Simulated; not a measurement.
# CH4ClFO3W: one molecule under many settings, part 2 of 2

Gaussian basis; the settings change from run to run. Earlier steps stand in the parts before.

**6. SPW92/def2-SVPD**

Set apart from the defaults: charge +1, multiplicity 2, density fitting with def2-universal-jkfit.

The input, in.yaml:

```yaml
crystal:
  periodic: [false, false, false]
  atoms:
    - {symbol: C, position_ang: [0.358271, -1.837942, -0.211216]}
    - {symbol: O, position_ang: [-0.434826, -0.817768, 0.327521]}
    - {symbol: W, position_ang: [-0.407978, 1.015285, 0.506077]}
    - {symbol: O, position_ang: [-1.961689, 1.308977, 1.084755]}
    - {symbol: O, position_ang: [-0.326340, 1.047813, -1.397227]}
    - {symbol: F, position_ang: [0.223448, 2.779354, 0.321910]}
    - {symbol: Cl, position_ang: [1.105858, 0.841018, 2.236063]}
    - {symbol: H, position_ang: [1.273325, -1.940055, 0.380545]}
    - {symbol: H, position_ang: [0.617984, -1.590364, -1.244854]}
    - {symbol: H, position_ang: [-0.201764, -2.773359, -0.184048]}
    - {symbol: H, position_ang: [-0.180889, 1.910140, -1.798924]}
basis:
  gaussian: {orbitals: def2-SVPD, fitting: {mean_field: def2-universal-jkfit}}
total_charge: 1
magnetization: {spin_polarized: true, initial_magnetization: 1}
hamiltonian: {xc: {name: SPW92}}
```

Started as:

```bash
$ dft run in.yaml --threads 4 --pin off --events-out ev --progress --plain --max-ram 11315MiB
```

The program printed (excerpt; [...] marks lines left out):

```text
Functional definition: SPW92
  name "SPW92"
  cite "Dirac, Proc. Camb. Phil. Soc. 26, 376 (1930) doi:10.1017/S0305004100016108"
  cite "Slater, Phys. Rev. 81, 385 (1951) doi:10.1103/PhysRev.81.385"
  cite "Perdew & Wang, Phys. Rev. B 45, 13244 (1992) doi:10.1103/PhysRevB.45.13244"
[...]
810 factors; integrals over basis functions are off by at most 2.4e-1 eV
[...]
mean field -24179.77563665 eV, -888.5903650065 hartree, gradient 1.3e-5 eV, S^2 0.753191; 10 other end points of the search recorded, 0 dependent functions left out
reference -24179.77569532 eV, -888.5903671623 hartree; 37, 36 occupied and 169, 170 virtual orbitals, 810 factors
Total energy: -24179.77569532 eV, -888.5903671623 hartree
```

Wall time 16 s (4 threads of Arm Neoverse V2, shared host); peak memory 0.48 GiB.

⟨S²⟩ 0.753.

**7. PBE0-DH/def2-SVP**

Options: finite nuclei, high accuracy.

in.yaml, as its differences from that of step 6:

```diff
@@ -15,5 +15,5 @@
 basis:
-  gaussian: {orbitals: def2-SVPD, fitting: {mean_field: def2-universal-jkfit}}
-total_charge: 1
-magnetization: {spin_polarized: true, initial_magnetization: 1}
-hamiltonian: {xc: {name: SPW92}}
+  gaussian: {orbitals: def2-SVP, nuclear_model: gaussian}
+hamiltonian: {xc: {name: PBE0-DH}}
+accuracy: high
+output: {forces: true}
```

The command is unchanged.

The program printed (excerpt; [...] marks lines left out):

```text
Functional definition: PBE0-DH
  name "PBE0-DH"
  cite "Brémond & Adamo, J. Chem. Phys. 135, 024106 (2011) doi:10.1063/1.3604569"
  cite "Perdew, Burke & Ernzerhof, Phys. Rev. Lett. 77, 3865 (1996) doi:10.1103/PhysRevLett.77.3865"
[...]
3228 factors; integrals over basis functions are off by at most 2.4e-8 eV
[...]
mean field -24278.14645006 eV, -892.2054257211 hartree, gradient 9.9e-8 eV, S^2 0.000000; 0 other end points of the search recorded, 0 dependent functions left out
10 core orbitals not correlated: weight in the atoms' cores, before any rotation towards them, 1.000 or more for the frozen orbitals, at most 0.000 for the correlated occupied ones
reference -24278.14645303 eV, -892.2054258303 hartree; 27, 27 occupied and 103, 103 virtual orbitals, 3228 factors
second order -49.02809871 eV of doubles, -0.00000000 eV of singles
[...]
Atom 1 at    -0.434826    -0.817768     0.327521 Å, force     0.203746    -0.068027    -0.093697 eV/Å
Atom 2 at    -0.407978     1.015285     0.506077 Å, force    -0.204456    -0.031710    -0.043522 eV/Å
Atom 3 at    -1.961689     1.308977     1.084755 Å, force     0.062200    -0.004617    -0.037151 eV/Å
Atom 4 at    -0.326340     1.047813    -1.397227 Å, force     0.025979     0.049374     0.107468 eV/Å
Atom 5 at     0.223448     2.779354     0.321910 Å, force    -0.009825    -0.003188    -0.069735 eV/Å
Atom 6 at     1.105858     0.841018     2.236063 Å, force     0.080214    -0.028489     0.090099 eV/Å
Atom 7 at     1.273325    -1.940055     0.380545 Å, force     0.108702    -0.014946     0.079643 eV/Å
Atom 8 at     0.617984    -1.590364    -1.244854 Å, force     0.019842     0.036283    -0.135426 eV/Å
Atom 9 at    -0.201764    -2.773359    -0.184048 Å, force    -0.060136    -0.129687    -0.003873 eV/Å
Atom 10 at    -0.180889     1.910140    -1.798924 Å, force    -0.005518     0.015875    -0.033412 eV/Å
Dipole moment:     0.301776    -0.517091    -0.517933 e Å
```

It took 37 s on 4 threads of Arm Neoverse V2, shared host; peak memory 0.86 GiB.

Largest force 0.317 eV/Å, dipole 3.80 D.

**8. CAM-B3LYP/def2-TZVPP**

Set apart from the defaults: D3(BJ) with three-body dispersion, relativity set to none.

in.yaml, as its differences from that of step 7:

```diff
@@ -15,5 +15,4 @@
 basis:
-  gaussian: {orbitals: def2-SVP, nuclear_model: gaussian}
-hamiltonian: {xc: {name: PBE0-DH}}
-accuracy: high
+  gaussian: {orbitals: def2-TZVPP}
+hamiltonian: {xc: {name: CAM-B3LYP}, dispersion: d3bjatm, pseudopotentials: {relativity: none}}
 output: {forces: true}
```

The command is unchanged.

The program printed (excerpt; [...] marks lines left out):

```text
Functional definition: CAM-B3LYP
  name "CAM-B3LYP"
  cite "Yanai, Tew & Handy, Chem. Phys. Lett. 393, 51 (2004) doi:10.1016/j.cplett.2004.06.011"
  cite "Iikura, Tsuneda, Yanai & Hirao, J. Chem. Phys. 115, 3540 (2001) doi:10.1063/1.1383587"
  cite "Becke, Phys. Rev. A 38, 3098 (1988) doi:10.1103/PhysRevA.38.3098"
  cite "Lee, Yang & Parr, Phys. Rev. B 37, 785 (1988) doi:10.1103/PhysRevB.37.785"
  cite "Vosko, Wilk & Nusair, Can. J. Phys. 58, 1200 (1980) doi:10.1139/p80-159"
[...]
  # Exact exchange under (alpha + beta erf(omega r))/r, Becke's under what is left of 1/r.
[...]
1705 factors; their error is unknown
360 factors; integrals over basis functions are off by at most 9.4e-6 eV
[...]
mean field -24315.99878390 eV, -893.5964733325 hartree, gradient 1.8e-5 eV, S^2 0.000000; 0 other end points of the search recorded, 0 dependent functions left out
[...]
Atom 1 at    -0.434826    -0.817768     0.327521 Å, force    -0.038269     0.199484     0.065712 eV/Å
Atom 2 at    -0.407978     1.015285     0.506077 Å, force    -0.458377    -0.046450     0.022763 eV/Å
Atom 3 at    -1.961689     1.308977     1.084755 Å, force     0.221047    -0.031817    -0.072468 eV/Å
Atom 4 at    -0.326340     1.047813    -1.397227 Å, force     0.039906     0.102314     0.013216 eV/Å
Atom 5 at     0.223448     2.779354     0.321910 Å, force     0.036469     0.007570    -0.017246 eV/Å
Atom 6 at     1.105858     0.841018     2.236063 Å, force     0.107495    -0.002984     0.091827 eV/Å
Atom 7 at     1.273325    -1.940055     0.380545 Å, force    -0.095027     0.006423    -0.055472 eV/Å
Atom 8 at     0.617984    -1.590364    -1.244854 Å, force    -0.033416    -0.024496     0.100060 eV/Å
Atom 9 at    -0.201764    -2.773359    -0.184048 Å, force     0.058760     0.088776    -0.006223 eV/Å
Atom 10 at    -0.180889     1.910140    -1.798924 Å, force    -0.002363    -0.055922    -0.030969 eV/Å
Dipole moment:     0.311868    -0.498533    -0.480458 e Å
```

Run time: 12 s. Hardware: 4 threads of Arm Neoverse V2, shared host; peak memory 1.4 GiB.

Largest force 0.461 eV/Å, dipole 3.65 D.

**9. r2SCAN50/def2-TZVPP**

Set apart from the defaults: D4 dispersion.

in.yaml, as its differences from that of step 8:

```diff
@@ -16,3 +16,3 @@
   gaussian: {orbitals: def2-TZVPP}
-hamiltonian: {xc: {name: CAM-B3LYP}, dispersion: d3bjatm, pseudopotentials: {relativity: none}}
+hamiltonian: {xc: {name: r2SCAN50}, dispersion: d4}
 output: {forces: true}
```

Same command.

The program printed (excerpt; [...] marks lines left out):

```text
Functional definition: r2SCAN50
  name "r2SCAN50"
  cite "Bursch, Neugebauer, Ehlert & Grimme, J. Chem. Phys. 156, 134105 (2022) doi:10.1063/5.0086040"
  cite "Furness, Kaplan, Ning, Perdew & Sun, J. Phys. Chem. Lett. 11, 8208 (2020) doi:10.1021/acs.jpclett.0c02405"
  cite "Furness, Kaplan, Ning, Perdew & Sun, J. Phys. Chem. Lett. 11, 9248 (2020) doi:10.1021/acs.jpclett.0c03077"
  parent r2scan
[...]
1981 factors; their error is unknown
[...]
mean field -24308.65175531 eV, -893.3264750117 hartree, gradient 8.5e-5 eV, S^2 0.000000; 0 other end points of the search recorded, 0 dependent functions left out
[...]
reference -24308.65176315 eV, -893.3264752999 hartree; 37, 37 occupied and 272, 272 virtual orbitals, 1981 factors
Total energy: -24308.75355577 eV, -893.3302161097 hartree
Atom 0 at     0.358271    -1.837942    -0.211216 Å, force     0.031834     0.016587    -0.016815 eV/Å
Atom 1 at    -0.434826    -0.817768     0.327521 Å, force     0.279490     0.560193    -0.049372 eV/Å
Atom 2 at    -0.407978     1.015285     0.506077 Å, force    -1.345946     0.039733    -0.024751 eV/Å
Atom 3 at    -1.961689     1.308977     1.084755 Å, force     1.640481    -0.296148    -0.598870 eV/Å
Atom 4 at    -0.326340     1.047813    -1.397227 Å, force     0.106785     0.636750     0.448765 eV/Å
Atom 5 at     0.223448     2.779354     0.321910 Å, force    -0.173415    -0.663285     0.040273 eV/Å
Atom 6 at     1.105858     0.841018     2.236063 Å, force    -0.195614     0.036294    -0.257832 eV/Å
Atom 7 at     1.273325    -1.940055     0.380545 Å, force    -0.313138     0.035224    -0.184265 eV/Å
Atom 8 at     0.617984    -1.590364    -1.244854 Å, force    -0.102671    -0.076523     0.342031 eV/Å
Atom 9 at    -0.201764    -2.773359    -0.184048 Å, force     0.173744     0.331341    -0.000932 eV/Å
Atom 10 at    -0.180889     1.910140    -1.798924 Å, force    -0.101550    -0.620166     0.301770 eV/Å
Dipole moment:     0.326148    -0.503707    -0.478729 e Å
```

Run time: 17 s. Hardware: 4 threads of Arm Neoverse V2, shared host; peak memory 1.3 GiB.

Largest force 1.771 eV/Å, dipole 3.69 D.

**10. SVWN5/def2-mTZVPP**

This run has the search for lower states set to full.

in.yaml, as its differences from that of step 9:

```diff
@@ -15,4 +15,5 @@
 basis:
-  gaussian: {orbitals: def2-TZVPP}
-hamiltonian: {xc: {name: r2SCAN50}, dispersion: d4}
+  gaussian: {orbitals: def2-mTZVPP}
+hamiltonian: {xc: {name: SVWN5}}
+scf: {lower_state_search: full}
 output: {forces: true}
```

Launched as before.

The program printed (excerpt; [...] marks lines left out):

```text
Functional definition: SVWN5
  name "SVWN5"
  cite "Dirac, Proc. Camb. Phil. Soc. 26, 376 (1930) doi:10.1017/S0305004100016108"
  cite "Slater, Phys. Rev. 81, 385 (1951) doi:10.1103/PhysRev.81.385"
  cite "Vosko, Wilk & Nusair, Can. J. Phys. 58, 1200 (1980) doi:10.1139/p80-159"
[...]
1625 factors; their error is unknown
[...]
mean field -24205.65829326 eV, -889.5415350928 hartree, gradient 6.4e-5 eV, S^2 0.000000; 3 other end points of the search recorded, 0 dependent functions left out
[...]
reference -24205.65833142 eV, -889.5415364953 hartree; 37, 37 occupied and 161, 161 virtual orbitals, 1625 factors
Total energy: -24205.65833142 eV, -889.5415364953 hartree
Atom 0 at     0.358271    -1.837942    -0.211216 Å, force    -0.372756     0.433933     0.250493 eV/Å
Atom 1 at    -0.434826    -0.817768     0.327521 Å, force     0.078697    -0.714746    -0.179090 eV/Å
Atom 2 at    -0.407978     1.015285     0.506077 Å, force     1.163051    -0.006121    -0.086566 eV/Å
Atom 3 at    -1.961689     1.308977     1.084755 Å, force    -1.250214     0.228351     0.434318 eV/Å
Atom 4 at    -0.326340     1.047813    -1.397227 Å, force    -0.131433    -0.685421     0.008973 eV/Å
Atom 5 at     0.223448     2.779354     0.321910 Å, force     0.091230     0.287349    -0.068564 eV/Å
Atom 6 at     1.105858     0.841018     2.236063 Å, force     0.062989    -0.014072     0.064369 eV/Å
Atom 7 at     1.273325    -1.940055     0.380545 Å, force     0.326282    -0.000787     0.216476 eV/Å
Atom 8 at     0.617984    -1.590364    -1.244854 Å, force     0.092775     0.136509    -0.365372 eV/Å
Atom 9 at    -0.201764    -2.773359    -0.184048 Å, force    -0.188998    -0.327150     0.008329 eV/Å
Atom 10 at    -0.180889     1.910140    -1.798924 Å, force     0.128376     0.662155    -0.283365 eV/Å
Dipole moment:     0.301328    -0.538459    -0.499924 e Å
```

Run time: 6 s. Hardware: 4 threads of Arm Neoverse V2, shared host; peak memory 0.59 GiB.

Largest force 1.343 eV/Å, dipole 3.81 D.

**11. All runs side by side**

```tsv
level	charge	multiplicity	geometry	functions	energy (eV)	time
RPA/def2-SVPD	1	2	relaxed	206	-24244.281	3 min
BLYP/def2-SVP	0	1	relaxed	140	-24301.412	2.5 s
PBE0-DH/def2-mTZVPP	-1	2	shaken, point charge	198	-24281.815	54 s
wB97X-V/def2-mTZVP	0	1	scaled	180	-24310.782	14 s
SPW92/def2-SVPD	1	2	relaxed	206	-24179.776	16 s
PBE0-DH/def2-SVP	0	1	relaxed	140	-24284.275	37 s
CAM-B3LYP/def2-TZVPP	0	1	relaxed	309	-24316.262	12 s
r2SCAN50/def2-TZVPP	0	1	relaxed	309	-24308.754	17 s
SVWN5/def2-mTZVPP	0	1	relaxed	198	-24205.658	6 s
```

**12. What came out**

This closing draws on all 2 parts.

```
                                         quantity                 value
                                             runs                     9
                                         quickest  BLYP/def2-SVP, 2.5 s
                                          slowest  RPA/def2-SVPD, 3 min
spread of total energies, same state and geometry              110.6 eV
                  dipole, same state and geometry        3.65 to 3.81 D
```

What this shows: RPA/def2-SVPD took 74 times as long as BLYP/def2-SVP. The jobs differ in tasks and options as well as level. The totals spread over 111 eV; they can't be compared across methods or bases. At the PBE0-D4/def2-TZVP geometry and in the same state, the sound runs without point charges leave forces up to 2.27 eV/Å (BLYP/def2-SVP), against 5.0 eV/Å where the atoms were moved. At that geometry and state the dipole changes by 5 % between the lowest and highest value.
